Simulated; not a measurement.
**GeNH₂ (quartet): inputs that go wrong at distance Ge1–N2 = 3.064 Å**

2 inputs are run for GeNH₂ (quartet) as typed; the log has to tell whether the result can be used and what must change.

Program: an electronic-structure code, Gaussian basis. Level of theory: the settings change from run to run. These are calculated values, not measurements.

26 further runs of the same task are left out: 20 that didn't finish, 6 set aside as unsound or not needed.

## 1. What is computed

The geometry derives from a PBE0/def2-TZVP stationary point (not a proven minimum). One bond is set to the value named and the two fragments are kept rigid. No spin-orbit coupling is included. The filled d shell of Ge may be among the frozen orbitals whatever the setting's name suggests; the logs give the count.

4 atoms, charge 0, spin multiplicity 4.

Atoms are counted from 1 here; the program's logs count them from 0.

Bond lengths: Ge1–H3 1.555 Å, Ge1–H4 1.555 Å. Angles: H3–Ge1–H4 108.1°.

## 2. Attempt 1

Input file in.yaml:

```yaml
crystal:
  periodic: [false, false, false]
  atoms:
    - {symbol: Ge, position_ang: [-0.044301, 0.000000, 0.472413]}
    - {symbol: N, position_ang: [0.124300, 0.000001, -2.586945]}
    - {symbol: H, position_ang: [0.732691, -1.258240, 0.951689]}
    - {symbol: H, position_ang: [0.732690, 1.258240, 0.951690]}
basis:
  gaussian: {orbitals: def2-mTZVP}
magnetization: {spin_polarized: false, initial_magnetization: 3}
correlation: {method: fic_mrcisd_q, electrons: outside_noble_gas, active_space: {window: {electrons: 5, orbitals: 5}, states: [{multiplicity: 4, weights: [1, 1, 1, 1, 1, 1, 1, 1, 1, 1, 1, 1, 1, 1, 1, 1, 1, 1, 1, 1, 1, 1, 1, 1, 1, 1, 1, 1, 1, 1]}]}}
```

On the command line:

```
$ dft run in.yaml --threads 1 --pin off --events-out ev --progress --plain --max-ram 2393MiB
```

Standard output:

```text
Functional definition: HF
  name "HF"
  cite "Fock, Z. Phys. 61, 126 (1930) doi:10.1007/BF01340294"
  parent pbe
  exchange = exact_x
  correlation = 0
914 factors; integrals over basis functions are off by at most 1.9e-7 eV
mean field evaluation 1: about -57979.6316 eV, gradient 1.5e1 eV
mean field evaluation 2: about -57979.6352 eV, gradient 1.5e1 eV
mean field evaluation 4: about -57981.9058 eV, gradient 4.2e0 eV
mean field evaluation 8: about -57983.6206 eV, gradient 5.3e-1 eV
mean field evaluation 16: about -57983.6262 eV, gradient 1.3e-6 eV
mean field -57983.62616664 eV, -2130.8589589106 hartree, gradient 4.9e-6 eV, S^2 3.750000; 1 other end points of the search recorded, 0 dependent functions left out
reference -57983.62616664 eV, -2130.8589589106 hartree; 22, 19 occupied and 39, 42 virtual orbitals, 914 factors
Error: 30 states are sought, and the space of determinants holds 24 states of this symmetry and spin
```

Wall time 1.2 s (1 thread of Arm Neoverse V1, shared host).

**Diagnosis.** The run stopped with an error. The list of states asked for (weights, spin or count) can't be met. To mend it, mend what the message names.

## 3. Attempt 2

Input file in.yaml:

```yaml
crystal:
  periodic: [false, false, false]
  atoms:
    - {symbol: Ge, position_ang: [-0.083716, 0.000000, 0.892719]}
    - {symbol: N, position_ang: [0.234890, 0.000002, -4.888550]}
    - {symbol: H, position_ang: [1.384566, -2.377696, 1.798407]}
    - {symbol: H, position_ang: [1.384564, 2.377696, 1.798409]}
basis:
  gaussian: {orbitals: cc-pVDZ}
magnetization: {spin_polarized: true, initial_magnetization: 3}
hamiltonian: {pseudopotentials: {relativity: none}}
correlation: {method: ccsdt, electrons: outside_noble_gas}
```

The command is unchanged.

Standard output, shortened:

```text
Functional definition: HF
  name "HF"
  cite "Fock, Z. Phys. 61, 126 (1930) doi:10.1007/BF01340294"
  parent pbe
[...]
886 factors; integrals over basis functions are off by at most 1.1e-7 eV
[...]
mean field -57979.00046511 eV, -2130.6889675150 hartree, gradient 6.0e-6 eV, S^2 5.524348; 46 other end points of the search recorded, 0 dependent functions left out
determinant -57979.00046511 eV, -2130.6889675150 hartree, with singles and doubles -57983.18445571 eV, -2130.8427263334 hartree
determinant -57979.00042779 eV, -2130.6889661434 hartree, with singles and doubles -57983.18449361 eV, -2130.8427277260 hartree
determinant -57978.90833344 eV, -2130.6855817382 hartree, with singles and doubles -57982.99629423 eV, -2130.8358115265 hartree
determinant -57978.82092079 eV, -2130.6823693826 hartree, with singles and doubles -57982.83967820 eV, -2130.8300559937 hartree
[...]
determinant -57978.82092079 eV, -2130.6823693826 hartree, with singles and doubles -57982.87205836 eV, -2130.8312459426 hartree
determinant -57978.67963328 eV, -2130.6771771625 hartree, with singles and doubles -57983.19112513 eV, -2130.8429714300 hartree
determinant -57977.55658024 eV, -2130.6359057246 hartree, with singles and doubles -57983.12467338 eV, -2130.8405293731 hartree
determinant -57976.05221320 eV, -2130.5806212553 hartree, with singles and doubles -57983.27753793 eV, -2130.8461470419 hartree
15 core orbitals not correlated: weight in the atoms' cores, before any rotation towards them, 1.000 or more for the frozen orbitals, at most 0.000 for the correlated occupied ones
reference -57979.00046511 eV, -2130.6889675150 hartree; 7, 4 occupied and 29, 32 virtual orbitals, 886 factors
second order -3.13072341 eV of doubles, -0.00000000 eV of singles
cycle   1  -3.80256944 eV  change   -6.7e-1 eV  update   6.7e-2
[...]
cycle  49  -4.52929652 eV  change   -1.1e-7 eV  update   1.1e-6
Total energy: -57983.52976164 eV, -2130.8554160921 hartree
```

Run time: 77 s. Hardware: 1 thread of Arm Neoverse V1, shared host.

**Diagnosis.** The run converged, which proves nothing about the input. The coordinates are scaled by the bohr-ångström factor. The shortest distance is 2.94 Å, against 1.55 Å in the geometry of step 1. Its energy belongs to another geometry. Fix: restore the coordinates in ångström.

## 4. Summary

```
attempt                     level                ended                                                               cause   time
      1  MRCISD+Q(5,5)/def2-mTZVP  stopped by an error  the list of states asked for (weights, spin or count) can't be met  1.2 s
      2      CCSDT on UHF/cc-pVDZ            converged              the coordinates are scaled by the bohr-ångström factor   77 s
```

1 stopped by an error, 1 converged. The input that converges on a wrong geometry or spin is the dangerous one: no error points at it, so geometry and ⟨S²⟩ have to be checked.
